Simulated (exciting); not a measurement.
Wanted: the native input for an exciting sodium run.

```
Task                                     : single point
Functional                               : PBEsol
Potentials or basis                      : all-electron LAPW+lo, shipped species files, valence relativity iora*
rgkmax                                   : 9
k mesh                                   : 11 × 11 × 6
Occupations                              : fermi-dirac, width 0.05 eV
Spin                                     : no spin polarisation
gmaxvr (cutoff of density and potential) : 14 1/bohr
lmaxapw (and lmaxmat)                    : 10
lmaxvr                                   : 8
nempty                                   : 18
Valence relativity                       : iora*
epsengy                                  : 1e-05 Ha
epspot                                   : 1e-05 Ha
maxscl                                   : 60
Muffin-tin radii                         : Ir 2.3, Ru 2.3 bohr
```

Crystal: IrRu.

```
CELL_PARAMETERS angstrom
2.72491 0.00000 0.00000
-1.36246 2.35984 0.00000
0.00000 0.00000 4.33070
ATOMIC_POSITIONS crystal
Ir 0.00214 0.99904 0.49284
Ru 0.64630 0.31416 0.99428
```

The cell comes from a database or a generator and needn't be the stable form of this composition.

The cell isn't the ideal one: atoms moved at random, drawn with an rms of 0.05 Å.

One way to write it, as run:

input.xml

```xml
<input>
  <title>IrRu</title>
  <structure speciespath="./" tshift="false">
    <crystal scale="1">
      <basevect>5.149335662717 0.000000000000 0.000000000000</basevect>
      <basevect>-2.574667831359 4.459455496530 0.000000000000</basevect>
      <basevect>0.000000000000 0.000000000000 8.183832476856</basevect>
    </crystal>
    <species speciesfile="Ir.xml" rmt="2.3">
      <atom coord="0.002140000000 -0.000961000000 0.492845000000"/>
    </species>
    <species speciesfile="Ru.xml" rmt="2.3">
      <atom coord="0.646299000000 0.314156000000 -0.005720000000"/>
    </species>
  </structure>
  <groundstate do="fromscratch" ngridk="11 11 6" rgkmax="9" gmaxvr="14" lmaxapw="10" lmaxmat="10" lmaxvr="8" xctype="GGA_PBE_SOL" stype="Fermi Dirac" swidth="0.00183747" nempty="18" ValenceRelativity="iora*" epsengy="1e-05" epspot="1e-05" maxscl="60" tforce="true" outputlevel="normal"/>
  <properties>
    <chargedensityplot>
      <plot3d>
        <box grid="14 14 22">
          <origin coord="0 0 0"/>
          <point coord="1 0 0"/>
          <point coord="0 1 0"/>
          <point coord="0 0 1"/>
        </box>
      </plot3d>
    </chargedensityplot>
    <elfplot>
      <plot3d>
        <box grid="14 14 22">
          <origin coord="0 0 0"/>
          <point coord="1 0 0"/>
          <point coord="0 1 0"/>
          <point coord="0 0 1"/>
        </box>
      </plot3d>
    </elfplot>
    <exccplot>
      <plot3d>
        <box grid="14 14 22">
          <origin coord="0 0 0"/>
          <point coord="1 0 0"/>
          <point coord="0 1 0"/>
          <point coord="0 0 1"/>
        </box>
      </plot3d>
    </exccplot>
  </properties>
</input>
```

Potentials or basis: all-electron LAPW+lo, shipped species files, valence relativity iora*.

The run is started by

```bash
$ OMP_NUM_THREADS=1 exciting_smp
```

It gave:

| Property | Result |
| --- | --- |
| Largest force | 0.408 eV/Å |
| Band gap on the k mesh | none (metal or under the smearing width) |
| All electrons inside the program's atomic spheres | Ir 74.70; Ru 42.04 (radii Ir 2.3, Ru 2.3 bohr) |

Caveat: the log's total energy holds no entropy term; the free energy is that total less TS from the occupations.

Run time: 13 min on 1 thread of AMD EPYC 7R13 Processor (Zen 3), with other jobs on the host, peak memory 0.16 GiB.
